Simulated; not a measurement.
**Zr2Br3Cl: a trial structure relaxed**

The task: take a trial cell of Zr2Br3Cl to zero force and stress.

Program: an electronic-structure code. Level of theory: DFT PBE, scalar-relativistic, plane waves, PAW. These are calculated values, not measurements.

## 1. The structure to begin with

The structure is trigonal, space group R-3m (No. 166). Conventional cell: a = 6.318 Å, b = 6.318 Å, c = 15.712 Å, α = 90.00°, β = 90.00°, γ = 120.00°. Zr (site symmetry 3m) has 9 Br at 3.70 to 3.78 Å and 3 Cl at 3.71 Å and 4 Zr at 3.85 to 3.90 Å as nearest neighbours. Br (site symmetry 2/m) is surrounded by 4 Br at 3.16 Å and 2 Cl at 3.19 Å and 6 Zr at 3.70 to 3.78 Å. Cl (site symmetry -3m) is surrounded by 6 Br at 3.19 Å and 6 Zr at 3.71 Å.

Structure file:

```cif
data_structure
_symmetry_space_group_name_H-M 'R-3m:H'
_symmetry_Int_Tables_number 166
_cell_length_a 6.3176
_cell_length_b 6.3176
_cell_length_c 15.7121
_cell_angle_alpha 90.000
_cell_angle_beta 90.000
_cell_angle_gamma 120.000
_cell_volume 543.09
loop_
_atom_site_label
_atom_site_type_symbol
_atom_site_symmetry_multiplicity
_atom_site_Wyckoff_symbol
_atom_site_fract_x
_atom_site_fract_y
_atom_site_fract_z
_atom_site_occupancy
Zr1 Zr 6 c 0.66667 0.33333 0.21076 1
Br1 Br 9 e 0.00000 0.50000 0.00000 1
Cl1 Cl 3 b 0.33333 0.66667 0.16667 1
```

The cell is invented: species swapped into a database cell of Li2ZnCu3 (R-3m, No. 166), with Zr on the Li sites, Cl on the Zn sites and Br on the Cu sites. The dimensions are guesses.

## 2. The guess as it stands, on a coarse mesh

Contents of input.yaml:

```yaml
crystal:
  lattice:
    - [3.15881894, 1.82374496, 5.23735241]
    - [-3.15881894, 1.82374496, 5.23735241]
    - [0.0, -3.64748993, 5.23735241]
  atoms:
    - { symbol: Zr, position: [0.87742203, 0.87742203, 0.87742203] }
    - { symbol: Zr, position: [0.12257797, 0.12257797, 0.12257797] }
    - { symbol: Br, position: [0.0, 0.5, 0.5] }
    - { symbol: Br, position: [0.5, 0.0, 0.5] }
    - { symbol: Br, position: [0.5, 0.5, 0.0] }
    - { symbol: Cl, position: [0.5, 0.5, 0.5] }
basis:
  ecutwfc: 420
kpoints:
  mp_grid: { grid: [3, 3, 3] }
hamiltonian:
  xc: pbe
scf:
  occupations: { method: gaussian, width: 0.1 }
  lower_state_search: "off"
output:
  forces: true
  stress: true
  eigenvalues: true
```

Started as:

```sh
$ dft run input.yaml --threads 1 --pin off --max-ram 2560MiB --backend cpu --events-out ev --progress --plain --runs-dir out
```

Standard output, cut to the lines that bear on the results:

```text
Warning: RAYON_NUM_THREADS=1 ignored (pool sized by the plan → 1); use --threads N
[...]
Pseudopotentials: kind: paw
Pseudopotential: Zr, paw, valence charge 12, recommended cutoff 420 eV (normal), Zr.paw
Pseudopotential: Br, paw, valence charge 7, recommended cutoff 420 eV (normal), Br.paw
Pseudopotential: Cl, paw, valence charge 7, recommended cutoff 420 eV (normal), Cl.paw
Functional definition: PBE
[...]
Crystal: 6 atoms, lattice volume = 181.031 Å³
Basis set: ecut = 420 eV, 3533 PW (Γ), exchange–correlation on 90×90×90 points (8 copies of the dense FFT grid, shifted against one another)
Bands: 32, of which v1, the nominal top of the filled ones, is band 26 counted from 1 (25 counted from 0)
Symmetry: 12 space group operations
[...]
SCF converged after 7 iterations
Free energy (F): -17792.313091 eV
[...]
E sigma→0 (E₀):  -17792.266869 eV
Entropy (-TS):   -0.092445 eV (-15.407 meV/atom)
Fermi energy:    5.985736 eV
[...]
--- Forces (eV/Å), atoms counted from 1 ---
  atom   1  Zr     0.00000000    -0.00000000     0.20951597
  atom   2  Zr    -0.00000000     0.00000000    -0.20951597
  atom   3  Br    -0.00000000    -0.00000000    -0.00000000
  atom   4  Br     0.00000000     0.00000000    -0.00000000
  atom   5  Br     0.00000000     0.00000000    -0.00000000
  atom   6  Cl    -0.00000000     0.00000000    -0.00000000
[...]
--- Stress (GPa, compression-positive) ---
       -6.531865      -0.000000       0.000000
       -0.000000      -6.531865      -0.000000
        0.000000      -0.000000      -5.608736
  P = ⅓ Tr σ = -6.2242 GPa (-62.242 kbar)
--- Band table (eV; the first three rows and the last of 6) ---
[...]
```

It took 1.3 s on 1 thread of Intel Xeon 6975P-C (Granite Rapids), shared host; peak memory 0.46 GiB.

The probe gives pressure -6.2 GPa, largest force 0.21 eV/Å, gap on this mesh none (metal). A cheap, loose relaxation comes first.

[end of part 1 of 3]
